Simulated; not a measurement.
# Co3W: element swaps in one structure, part 2 of 4

What happens to the structure of Co3W under Co → Ir? Each swap replaces an element on all its sites; cell and atoms are relaxed again.

DFT PBEsol, scalar-relativistic, plane waves, PAW. Earlier steps stand in the parts before.

## (4) Coarse relaxation (Ir3W)

input.yaml reads:

```yaml
crystal:
  lattice:
    - [5.3276008373, 0.0, 0.0]
    - [-2.6638004186, 4.6138376664, 0.0]
    - [0.0, 0.0, 4.2710611576]
  atoms:
    - { symbol: Ir, position: [0.8382398514, 0.6764797027, 0.25] }
    - { symbol: Ir, position: [0.1617601486, 0.8382398514, 0.75] }
    - { symbol: Ir, position: [0.3235202973, 0.1617601486, 0.25] }
    - { symbol: Ir, position: [0.1617601486, 0.3235202973, 0.75] }
    - { symbol: Ir, position: [0.8382398514, 0.1617601486, 0.25] }
    - { symbol: Ir, position: [0.6764797027, 0.8382398514, 0.75] }
    - { symbol: W, position: [0.3333333333, 0.6666666667, 0.25] }
    - { symbol: W, position: [0.6666666667, 0.3333333333, 0.75] }
basis:
  ecutwfc: 420
kpoints:
  mp_grid: { grid: [6, 6, 6] }
hamiltonian:
  xc: pbesol
scf:
  occupations: { method: gaussian, width: 0.1 }
output:
  forces: true
  stress: true
  eigenvalues: true
relax:
  adjacent_minimum: "off"
  f_tol: 0.05
  max_steps: 60
  cell: { stress_tol: 0.5 }
```

Run with:

```sh
$ dft run input.yaml --threads 2 --pin off --max-ram 5120MiB --backend cpu --events-out ev --progress --plain --runs-dir out
```

The program printed:

```text
Warning: RAYON_NUM_THREADS=2 ignored (pool sized by the plan → 2); use --threads N
Engine: dft, aarch64-unknown-linux-gnu
Pseudopotentials: kind: paw
Pseudopotential: Ir, paw, valence charge 17, recommended cutoff 420 eV (normal), Ir.paw
Pseudopotential: W, paw, valence charge 14, recommended cutoff 420 eV (normal), W.paw
Functional definition: PBEsol
  exchange = pbesol_x
  correlation = pbesol_c
Crystal: 8 atoms, lattice volume = 104.986 Å³
Basis set: ecut = 420 eV, 2025 PW (Γ), exchange–correlation on 72×72×60 points (8 copies of the dense FFT grid, shifted against one another)
Bands: 78, of which v1, the nominal top of the filled ones, is band 65 counted from 1 (64 counted from 0)
Symmetry: 24 space group operations
Space group: P63/mmc (ITA 194), of the structure as read, at distance tolerance 4.7e-5 Å
k-points: 28 of 216
Non-local potential: Ir, projectors of the file, l = 0: 3, l = 1: 2, l = 2: 2, l = 3: 1
Non-local potential: W, projectors of the file, l = 0: 3, l = 1: 2, l = 2: 2, l = 3: 1
PAW form: soft (Blöchl's): semilocal exchange-correlation on the pseudo side does not see the compensation charge
PAW frozen core: Ir, regenerated for the run's functional, and the local potential with it (the file was generated under x = pbe(κ = 0.804, μ = 0.2195149727645171), c = pbe(β = 0.06672455060314922))
PAW frozen core: W, regenerated for the run's functional, and the local potential with it (the file was generated under x = pbe(κ = 0.804, μ = 0.2195149727645171), c = pbe(β = 0.06672455060314922))
PAW one-centre angular grid: Ir, 590 points (default); XC on 64 Gauss nodes
PAW one-centre angular grid: W, 590 points (default); XC on 64 Gauss nodes
Initial density: superposition of atomic densities (neutral atoms: chi_scale 0, normalization atom), corrected by the library's trained network
Initial wavefunctions: pseudopotential atomic-orbital guess
Functional: x = pbesol(κ = 0.804, μ = 0.12345679012345678), c = pbesol(β = 0.046)
SCF iter   1: F=—  HF=-91308.953140 eV  |F-HF|=—  |Δ(HF+E_count)|=         —  Δρ=1.15e-2  dr2=9.64e-2  ethr=1.77e-3  ⟨swp⟩=5.4  Hψ=7499  notcnv=0  defer=1
preconditioner: auto → Kerker (q_TF=auto, 2.827 Å⁻¹)  [metal: Δε(μ)=0.022 eV  Ē_g=7.135 eV  σ=0.100 eV  W_gap=0.12  n_scr=44 (ndim 8)  ℏωp=29.4 eV  f_vac=0.000  D(μ)=6.61/eV (n_scr^D=70)]
SCF iter   2: F=—  HF=-91308.942093 eV  |F-HF|=—  |Δ(HF+E_count)|=   1.10e-2  Δρ=6.21e-3  dr2=2.68e-2  ethr=7.41e-5  ⟨swp⟩=1.2  Hψ=2528  notcnv=0  defer=2
SCF iter   3: F=—  HF=-91308.938563 eV  |F-HF|=—  |Δ(HF+E_count)|=   3.53e-3  Δρ=6.66e-4  dr2=3.51e-4  ethr=2.06e-5  ⟨swp⟩=2.0  Hψ=2847  notcnv=0  defer=2
SCF iter   4: F=—  HF=-91308.938514 eV  |F-HF|=—  |Δ(HF+E_count)|=   4.91e-5  Δρ=9.93e-5  dr2=1.52e-5  ethr=2.70e-7  ⟨swp⟩=2.0  Hψ=2959  notcnv=0  defer=2
SCF iter   5: F=—  HF=-91308.938561 eV  |F-HF|=—  |Δ(HF+E_count)|=   4.69e-5  Δρ=2.38e-5  dr2=6.34e-7  ethr=1.17e-8  ⟨swp⟩=2.0  Hψ=2916  notcnv=0  defer=2
SCF iter   6: F=-91308.938561 eV  HF=-91308.938561 eV  |F-HF|=8.69e-9  |Δ(HF+E_count)|=   1.36e-7  Δρ=4.26e-6  dr2=1.74e-8  ethr=7.69e-11  ⟨swp⟩=8.7  Hψ=8202  notcnv=0
SCF 1 converged in 6 iterations: F = -91308.938561 eV  dr2 = 1.74e-8
relax step   1: F+E_penalty+E_count = -91308.93856097 eV  Δ(F+E_penalty+E_count) = +0.000e0 eV  max|allowed force component| = 1.878e0 eV/Å  Δτ_max = 0.0000 Å  P = +41.832 GPa  Ω = 104.986 Å³  (6 SCF iters, dr2 threshold 1.00e-7 eV, accepted)
Crystal: 8 atoms, lattice volume = 121.090 Å³
Basis set: ecut = 420 eV, 2355 PW (Γ), exchange–correlation on 72×72×60 points (8 copies of the dense FFT grid, shifted against one another)
Initial density: handed on by an earlier stage of this run
Initial wavefunctions: those handed on with the density
iter 1 solved again at ethr=3.37e-4 eV; its pass at ethr=3.10e-3 eV (dr2=4.38e-1 eV) is discarded
SCF iter   1: F=—  HF=-91309.887676 eV  |F-HF|=—  |Δ(HF+E_count)|=         —  Δρ=1.48e-2  dr2=4.27e-1  ethr=3.37e-4  ⟨swp⟩=1.0  Hψ=8720  notcnv=0
preconditioner: auto → Kerker (q_TF=auto, 2.761 Å⁻¹)  [metal: Δε(μ)=0.035 eV  Ē_g=5.922 eV  σ=0.100 eV  W_gap=0.19  n_scr=44 (ndim 8)  ℏωp=27.4 eV  f_vac=0.000  D(μ)=6.14/eV (n_scr^D=58)]
SCF iter   2: F=—  HF=-91309.853367 eV  |F-HF|=—  |Δ(HF+E_count)|=   3.43e-2  Δρ=7.78e-3  dr2=1.16e-1  ethr=3.29e-4  ⟨swp⟩=1.0  Hψ=2184  notcnv=0
SCF iter   3: F=—  HF=-91309.840218 eV  |F-HF|=—  |Δ(HF+E_count)|=   1.31e-2  Δρ=7.61e-4  dr2=7.88e-4  ethr=8.95e-5  ⟨swp⟩=1.6  Hψ=2372  notcnv=0
SCF iter   4: F=—  HF=-91309.840224 eV  |F-HF|=—  |Δ(HF+E_count)|=   6.21e-6  Δρ=1.46e-4  dr2=2.60e-5  ethr=6.06e-7  ⟨swp⟩=2.0  Hψ=3102  notcnv=0
SCF iter   5: F=—  HF=-91309.840218 eV  |F-HF|=—  |Δ(HF+E_count)|=   6.83e-6  Δρ=2.67e-5  dr2=1.42e-6  ethr=2.00e-8  ⟨swp⟩=2.0  Hψ=3045  notcnv=0
SCF iter   6: F=-91309.840217 eV  HF=-91309.840217 eV  |F-HF|=1.77e-8  |Δ(HF+E_count)|=   3.70e-7  Δρ=5.40e-6  dr2=3.48e-8  ethr=6.15e-10  ⟨swp⟩=5.1  Hψ=7791  notcnv=0
SCF 2 converged in 6 iterations: F = -91309.840217 eV  dr2 = 3.48e-8
relax step   2: F+E_penalty+E_count = -91309.84021716 eV  Δ(F+E_penalty+E_count) = -9.017e-1 eV  max|allowed force component| = 3.218e-2 eV/Å  Δτ_max = 0.0425 Å  P = -19.224 GPa  Ω = 121.090 Å³  energy of the carried Pulay correction = -8.463e-3 eV  (6 SCF iters, dr2 threshold 8.00e-7 eV, accepted)
Crystal: 8 atoms, lattice volume = 115.594 Å³
Basis set: ecut = 420 eV, 2277 PW (Γ), exchange–correlation on 72×72×60 points (8 copies of the dense FFT grid, shifted against one another)
iter 1 solved again at ethr=4.15e-5 eV; its pass at ethr=3.10e-3 eV (dr2=5.39e-2 eV) is discarded
SCF iter   1: F=—  HF=-91310.258746 eV  |F-HF|=—  |Δ(HF+E_count)|=         —  Δρ=4.86e-3  dr2=5.40e-2  ethr=4.15e-5  ⟨swp⟩=1.0  Hψ=8375  notcnv=0
preconditioner: auto → Kerker (q_TF=auto, 2.782 Å⁻¹)  [metal: Δε(μ)=0.028 eV  Ē_g=6.260 eV  σ=0.100 eV  W_gap=0.16  n_scr=44 (ndim 8)  ℏωp=28.1 eV  f_vac=0.000  D(μ)=5.26/eV (n_scr^D=46)]
SCF iter   2: F=—  HF=-91310.254514 eV  |F-HF|=—  |Δ(HF+E_count)|=   4.23e-3  Δρ=2.55e-3  dr2=1.55e-2  ethr=4.15e-5  ⟨swp⟩=1.0  Hψ=2184  notcnv=0
SCF iter   3: F=—  HF=-91310.252921 eV  |F-HF|=—  |Δ(HF+E_count)|=   1.59e-3  Δρ=2.43e-4  dr2=1.21e-4  ethr=1.19e-5  ⟨swp⟩=1.4  Hψ=2239  notcnv=0
SCF iter   4: F=—  HF=-91310.252992 eV  |F-HF|=—  |Δ(HF+E_count)|=   7.02e-5  Δρ=4.94e-5  dr2=4.61e-6  ethr=9.32e-8  ⟨swp⟩=2.0  Hψ=3080  notcnv=0
iter 5 did not close the SCF: its close was put off for the readings that it lacked (scf_convergence_deferred on its scf_iter line)
SCF iter   5: F=-91310.252990 eV  HF=-91310.252990 eV  |F-HF|=1.26e-7  |Δ(HF+E_count)|=   1.17e-6  Δρ=9.38e-6  dr2=1.88e-7  ethr=3.55e-9  ⟨swp⟩=2.0  Hψ=3071  notcnv=0
SCF iter   6: F=-91310.252990 eV  HF=-91310.252990 eV  |F-HF|=4.99e-9  |Δ(HF+E_count)|=   3.96e-8  Δρ=2.67e-6  dr2=9.30e-9  ethr=1.45e-10  ⟨swp⟩=2.1  Hψ=6763  notcnv=0
SCF 3 converged in 6 iterations: F = -91310.252990 eV  dr2 = 9.30e-9
relax step   3: F+E_penalty+E_count = -91310.25299031 eV  Δ(F+E_penalty+E_count) = -4.128e-1 eV  max|allowed force component| = 7.448e-2 eV/Å  Δτ_max = 0.0018 Å  P = -3.972 GPa  Ω = 115.594 Å³  energy of the carried Pulay correction = -5.713e-3 eV  (6 SCF iters, dr2 threshold 8.00e-7 eV, accepted)
Crystal: 8 atoms, lattice volume = 114.454 Å³
Basis set: ecut = 420 eV, 2253 PW (Γ), exchange–correlation on 72×72×60 points (8 copies of the dense FFT grid, shifted against one another)
iter 1 solved again at ethr=4.18e-6 eV; its pass at ethr=3.10e-3 eV (dr2=5.44e-3 eV) is discarded
SCF iter   1: F=—  HF=-91310.269903 eV  |F-HF|=—  |Δ(HF+E_count)|=         —  Δρ=1.37e-3  dr2=5.10e-3  ethr=4.18e-6  ⟨swp⟩=2.2  Hψ=8114  notcnv=0
preconditioner: auto → Kerker (q_TF=auto, 2.787 Å⁻¹)  [metal: Δε(μ)=0.040 eV  Ē_g=6.351 eV  σ=0.100 eV  W_gap=0.22  n_scr=44 (ndim 8)  ℏωp=28.2 eV  f_vac=0.000  D(μ)=5.22/eV (n_scr^D=46)]
SCF iter   2: F=—  HF=-91310.269512 eV  |F-HF|=—  |Δ(HF+E_count)|=   3.91e-4  Δρ=7.47e-4  dr2=1.64e-3  ethr=3.92e-6  ⟨swp⟩=1.0  Hψ=2184  notcnv=0
SCF iter   3: F=—  HF=-91310.269312 eV  |F-HF|=—  |Δ(HF+E_count)|=   2.00e-4  Δρ=8.11e-5  dr2=1.89e-5  ethr=1.26e-6  ⟨swp⟩=1.5  Hψ=2260  notcnv=0
SCF iter   4: F=—  HF=-91310.269385 eV  |F-HF|=—  |Δ(HF+E_count)|=   7.28e-5  Δρ=2.07e-5  dr2=8.60e-7  ethr=1.45e-8  ⟨swp⟩=2.0  Hψ=3077  notcnv=0
iter 5 did not close the SCF: its close was put off for the readings that it lacked (scf_convergence_deferred on its scf_iter line)
SCF iter   5: F=-91310.269384 eV  HF=-91310.269384 eV  |F-HF|=1.02e-8  |Δ(HF+E_count)|=   2.33e-7  Δρ=4.02e-6  dr2=2.07e-8  ethr=6.62e-10  ⟨swp⟩=2.0  Hψ=3095  notcnv=0
SCF iter   6: F=-91310.269384 eV  HF=-91310.269384 eV  |F-HF|=7.13e-10  |Δ(HF+E_count)|=   2.40e-9  Δρ=1.09e-6  dr2=1.42e-9  ethr=1.59e-11  ⟨swp⟩=1.2  Hψ=5282  notcnv=0
SCF 4 converged in 6 iterations: F = -91310.269384 eV  dr2 = 1.42e-9
relax step   4: F+E_penalty+E_count = -91310.26938432 eV  Δ(F+E_penalty+E_count) = -1.639e-2 eV  max|allowed force component| = 1.800e-3 eV/Å  Δτ_max = 0.0024 Å  P = -0.236 GPa  Ω = 114.454 Å³  energy of the carried Pulay correction = -5.126e-3 eV  (6 SCF iters, dr2 threshold 8.00e-7 eV, accepted)
Basis set: ecut = 420 eV, 2253 PW (Γ), exchange–correlation on 80×80×60 points (8 copies of the dense FFT grid, shifted against one another)
Initial wavefunctions: pseudopotential atomic-orbital guess (no wavefunctions were taken with the density)
iter 1 solved again at ethr=5.30e-8 eV; its pass at ethr=3.10e-3 eV (dr2=6.89e-5 eV) is discarded
SCF iter   1: F=—  HF=-91310.272763 eV  |F-HF|=—  |Δ(HF+E_count)|=         —  Δρ=5.30e-4  dr2=1.22e-5  ethr=5.30e-8  ⟨swp⟩=3.8  Hψ=12301  notcnv=0
preconditioner: auto → Kerker (q_TF=auto, 2.787 Å⁻¹)  [metal: Δε(μ)=0.044 eV  Ē_g=6.355 eV  σ=0.100 eV  W_gap=0.24  n_scr=44 (ndim 8)  ℏωp=28.2 eV  f_vac=0.000  D(μ)=5.26/eV (n_scr^D=46)]
SCF iter   2: F=—  HF=-91310.272897 eV  |F-HF|=—  |Δ(HF+E_count)|=   1.34e-4  Δρ=2.71e-4  dr2=3.23e-6  ethr=9.40e-9  ⟨swp⟩=1.0  Hψ=2184  notcnv=0
SCF iter   3: F=—  HF=-91310.272922 eV  |F-HF|=—  |Δ(HF+E_count)|=   2.51e-5  Δρ=3.93e-6  dr2=5.88e-9  ethr=2.49e-9  ⟨swp⟩=2.0  Hψ=2352  notcnv=0
iter 4 did not close the SCF: its close was put off for the readings that it lacked (scf_convergence_deferred on its scf_iter line)
SCF iter   4: F=-91310.272922 eV  HF=-91310.272922 eV  |F-HF|=6.84e-10  |Δ(HF+E_count)|=   3.75e-9  Δρ=8.92e-7  dr2=9.57e-10  ethr=4.53e-12  ⟨swp⟩=2.0  Hψ=3800  notcnv=0
iter 5 did not close the SCF: its close was put off for the readings that it lacked (scf_convergence_deferred on its scf_iter line)
SCF iter   5: F=-91310.272922 eV  HF=-91310.272922 eV  |F-HF|=1.46e-11  |Δ(HF+E_count)|=  1.16e-10  Δρ=1.41e-7  dr2=1.66e-11  ethr=1.00e-12  ⟨swp⟩=2.5  Hψ=3027  notcnv=0
SCF iter   6: F=-91310.272922 eV  HF=-91310.272922 eV  |F-HF|=0.00e0  |Δ(HF+E_count)|=  1.46e-11  Δρ=3.92e-8  dr2=7.19e-13  ethr=1.00e-12  ⟨swp⟩=1.1  Hψ=4486  notcnv=0
SCF 5 converged in 6 iterations: F = -91310.272922 eV  dr2 = 7.19e-13
relax step   5: F+E_penalty+E_count = -91310.27292221 eV  Δ(F+E_penalty+E_count) = -3.538e-3 eV  max|allowed force component| = 1.865e-3 eV/Å  Δτ_max = 0.0000 Å  P = -0.271 GPa  Ω = 114.454 Å³  stress off target by 2.81e-1 GPa  SCF on the basis re-selected at this cell (its energy is not comparable with the rows above)  (6 SCF iters)
basis re-selected at this cell: Δ(F+E_penalty+E_count) = -3.538e-3 eV, ΔP = -0.035 GPa vs the last step (what re-selecting the basis moved, of the pressure what is left beyond the Pulay correction that the steps carried, after the strain that the cell walked since its last selection, with what the two solves' SCF thresholds leave and, on support functions, any second-order correction that the steps lacked; it is no measure of the basis error at this ecutwfc). The dense FFT grid was sized anew with the basis: this SCF ran on 40×40×30 points, the steps before it on 36×36×30, so part of this shift can come from that change (see relax.cell in the input reference). This SCF's stress stands 2.81e-1 GPa from its target on what of the cell is left free (relax.cell.stress_tol is 5.00e-1 GPa) and its largest allowed force component is 1.86e-3 eV/Å (relax.f_tol is 5.00e-2 eV/Å): within both
SCF converged after 6 iterations
Free energy (F): -91310.272922 eV
Harris-Foulkes:  -91310.272922 eV  (|F-HF|=0.00e0)
Internal energy: -91310.246643 eV  (E = F + TS)
E sigma→0 (E₀):  -91310.259783 eV
Entropy (-TS):   -0.026279 eV (-3.285 meV/atom)
Fermi energy:    25.511148 eV
--- Per-component energies (eV) ---
  E_band       = -642.467770
  E_kinetic    = 4642.289185
  E_local      = -7652.972547  (includes V_loc(G=0)·N_el)
  E_nonlocal   = 458.223649
  E_hartree    = 2925.273812
  E_xc         = -2132.869519
  E_vxc        = -2280.003005  (∫ρ·V_xc dr)
  E_paw        = -71403.714002  (= ΣΔE_a)
  E_vpaw       = -1660.552876  (= ΣTr[D̂ρ^β])
  E_aug_tail   = 0.000214  (compensation charges beyond the density's cutoff)
  E_ewald      = -18148.512728
  E_core_change = 2.035293  (= ΣΔE_core)
  E_smearing   = -0.026279  (= −TS)
  E_closure    = 0.000000  (closes the sum)
  Σ components = -91310.272922   (vs F -91310.272922, Δ=0.00e0)
--- Forces (eV/Å), atoms counted from 1 ---
  atom   1  Ir    -0.00000000    -0.00186475     0.00000000
  atom   2  Ir     0.00161492    -0.00093238     0.00000000
  atom   3  Ir     0.00161492     0.00093238     0.00000000
  atom   4  Ir     0.00000000     0.00186475     0.00000000
  atom   5  Ir    -0.00161492     0.00093238     0.00000000
  atom   6  Ir    -0.00161492    -0.00093238     0.00000000
  atom   7  W     -0.00000000    -0.00000000     0.00000000
  atom   8  W     -0.00000000     0.00000000     0.00000000
  max |Σ_I F_I| component: 9.18e-18 eV/Å
--- Stress (GPa, compression-positive) ---
       -0.265828      -0.000000       0.000000
       -0.000000      -0.265828       0.000000
        0.000000       0.000000      -0.281487
  P = ⅓ Tr σ = -0.2710 GPa (-2.710 kbar)
--- Band table (eV; the first three rows and the last of 28) ---
  k-point 0: bands = ["-67.4224", "-67.3820", "-67.3820", "-67.3756", "-67.3589", "-67.3589", "-49.2513", "-49.2504", "-24.5809", "-24.5723", "-24.4537", "-24.4026", "-24.4026", "-24.3705", "-24.3705", "-24.3590", "-24.3590", "-24.2248", "-24.1051", "-24.1051", "-24.0272", "-24.0264", "-24.0264", "-24.0237", "-24.0159", "-24.0159", "-13.4878", "-13.4878", "-13.4767", "-13.4767", "-13.4663", "-13.4546", "14.3974", "17.4883", "18.0643", "18.0643", "18.0739", "18.1761", "18.1761", "18.3659", "18.7134", "18.8370", "18.8370", "21.1886", "21.5315", "21.5315", "21.7909", "21.9208", "21.9208", "22.1729", "22.1729", "22.2232", "22.7295", "22.7295", "22.7895", "22.7895", "22.7934", "22.7934", "22.8537", "23.4601", "23.4601", "23.7160", "25.0442", "26.0737", "26.5068", "26.5211", "26.9369", "26.9369", "27.4919", "27.4919", "27.6552", "27.6552", "28.2872", "28.2872", "29.5311", "29.5311", "30.3414", "30.5087"]
  k-point 1: bands = ["-67.4192", "-67.3804", "-67.3804", "-67.3787", "-67.3605", "-67.3605", "-49.2513", "-49.2505", "-24.5800", "-24.5625", "-24.4693", "-24.4693", "-24.4356", "-24.3901", "-24.3901", "-24.2814", "-24.2814", "-24.2118", "-24.0980", "-24.0980", "-24.0528", "-24.0406", "-24.0272", "-24.0272", "-24.0130", "-24.0130", "-13.4860", "-13.4860", "-13.4762", "-13.4762", "-13.4670", "-13.4578", "14.7255", "17.5039", "17.7110", "17.7110", "17.8442", "18.1794", "18.1807", "18.1807", "19.4829", "19.5819", "19.5819", "20.5574", "20.5574", "20.6814", "21.4298", "21.8453", "21.8453", "21.9856", "22.1114", "22.1114", "22.5458", "22.5458", "22.6730", "22.6730", "23.5179", "23.8227", "23.8227", "24.2109", "24.2166", "24.2619", "24.2619", "25.7964", "26.2306", "26.4969", "26.8826", "26.8826", "27.3952", "27.3952", "27.5564", "27.5564", "27.7157", "27.7157", "29.1259", "29.1259", "29.7806", "30.3191"]
  k-point 2: bands = ["-67.4107", "-67.3873", "-67.3762", "-67.3762", "-67.3647", "-67.3647", "-49.2512", "-49.2508", "-24.5757", "-24.5579", "-24.5088", "-24.5088", "-24.4521", "-24.4521", "-24.3634", "-24.1819", "-24.1819", "-24.1759", "-24.1343", "-24.0928", "-24.0928", "-24.0771", "-24.0283", "-24.0283", "-24.0143", "-24.0143", "-13.4818", "-13.4818", "-13.4759", "-13.4759", "-13.4683", "-13.4640", "15.6193", "17.3804", "17.5077", "17.5077", "17.6558", "18.2734", "18.2776", "18.2776", "19.5724", "19.5724", "19.7164", "20.0113", "20.0874", "20.0874", "21.6306", "21.7973", "21.7973", "22.1330", "22.1434", "22.1434", "22.2753", "22.8653", "22.8653", "23.0943", "23.0943", "24.2035", "24.3588", "24.3588", "24.5714", "25.6839", "25.7650", "25.7650", "26.2504", "26.2817", "26.2817", "26.3379", "26.3379", "26.4304", "27.2981", "27.2981", "27.6088", "27.6088", "28.5227", "28.5227", "28.5493", "29.6691"]
  k-point 27: bands = ["-67.3850", "-67.3850", "-67.3845", "-67.3845", "-67.3704", "-67.3704", "-49.2512", "-49.2512", "-24.4647", "-24.4647", "-24.4502", "-24.4502", "-24.4145", "-24.4145", "-24.2594", "-24.2594", "-24.2369", "-24.2369", "-24.1424", "-24.1424", "-24.1403", "-24.1403", "-24.0588", "-24.0588", "-24.0543", "-24.0543", "-13.4986", "-13.4986", "-13.4947", "-13.4947", "-13.4643", "-13.4643", "18.4134", "18.4134", "18.4627", "18.4627", "18.6971", "18.6971", "19.3624", "19.3624", "20.2027", "20.2027", "20.2030", "20.2030", "20.3835", "20.3835", "20.6419", "20.6419", "21.2165", "21.2165", "21.2868", "21.2868", "21.5564", "21.5564", "21.6855", "21.6855", "22.9898", "22.9898", "23.3908", "23.3908", "23.5076", "23.5076", "23.8187", "23.8187", "25.6320", "25.6320", "26.0843", "26.0843", "26.6161", "26.6161", "26.9086", "26.9086", "27.2443", "27.2443", "27.6647", "27.6647", "27.7952", "27.7952"]
--- Relaxed structure (4 steps of the walk, 4 accepted, 1 SCFs on fresh bases) ---
  F+E_penalty+E_count = -91310.27292221 eV   max|allowed force component| = 1.865e-3 eV/Å   (the final SCF, on the basis selected at the relaxed cell)
  cell:  # Å, volume = 114.4543 Å³
    - [5.488361913761774, -2.973847738353912e-11, 0.0]
    - [-2.744180956855133, 4.753060842495544, 0.0]
    - [0.0, 0.0, 4.387487132406862]
  atoms:
    - { symbol: Ir, position: [0.8335665249447786, 0.6671330498895571, 0.25] }
    - { symbol: Ir, position: [0.16643347505522138, 0.8335665249447786, 0.7499999999999999] }
    - { symbol: Ir, position: [0.332866950110443, 0.1664334750552215, 0.25] }
    - { symbol: Ir, position: [0.16643347505522152, 0.33286695011044304, 0.7499999999999999] }
    - { symbol: Ir, position: [0.8335665249447787, 0.16643347505522155, 0.25] }
    - { symbol: Ir, position: [0.6671330498895571, 0.8335665249447787, 0.7499999999999999] }
    - { symbol: W, position: [0.33333333333333337, 0.6666666666666667, 0.25] }
    - { symbol: W, position: [0.6666666666666669, 0.33333333333333337, 0.7499999999999999] }
```

It took 37 s on 2 threads of Arm Neoverse V1, shared host; peak memory 0.55 GiB.

Step by step:

```
step  energy from step 1 (eV/cell)  largest force component (eV/Å)  pressure (GPa)  volume (Å³)
   1                        0.0000                          1.8780           41.83       104.99
   2                       -0.9017                          0.0322          -19.22       121.09
   3                       -1.3144                          0.0745           -3.97       115.59
   4                       -1.3308                          0.0018           -0.24       114.45
   5                       -1.3344                          0.0019           -0.27       114.45
```

Step 1 is the start. Step 5 repeats the geometry before it on a plane-wave basis chosen anew for that cell, so its energy need not be comparable with the rows above.

|  | before | after | change |
| --- | --- | --- | --- |
| a (Å) | 5.328 | 5.488 | +3.0 % |
| b (Å) | 5.328 | 5.488 | +3.0 % |
| c (Å) | 4.271 | 4.387 | +2.7 % |
| volume (Å³/atom) | 13.12 | 14.31 | +9.0 % |
| shortest distance (Å) | 2.585 | 2.705 | +4.6 % |
| space group (0.01 Å) | P6_3/mmc | P6_3/mmc | same |

The run keeps the 24 symmetry operations of the start, so it could not have lowered the symmetry.

[end of part 2 of 4]
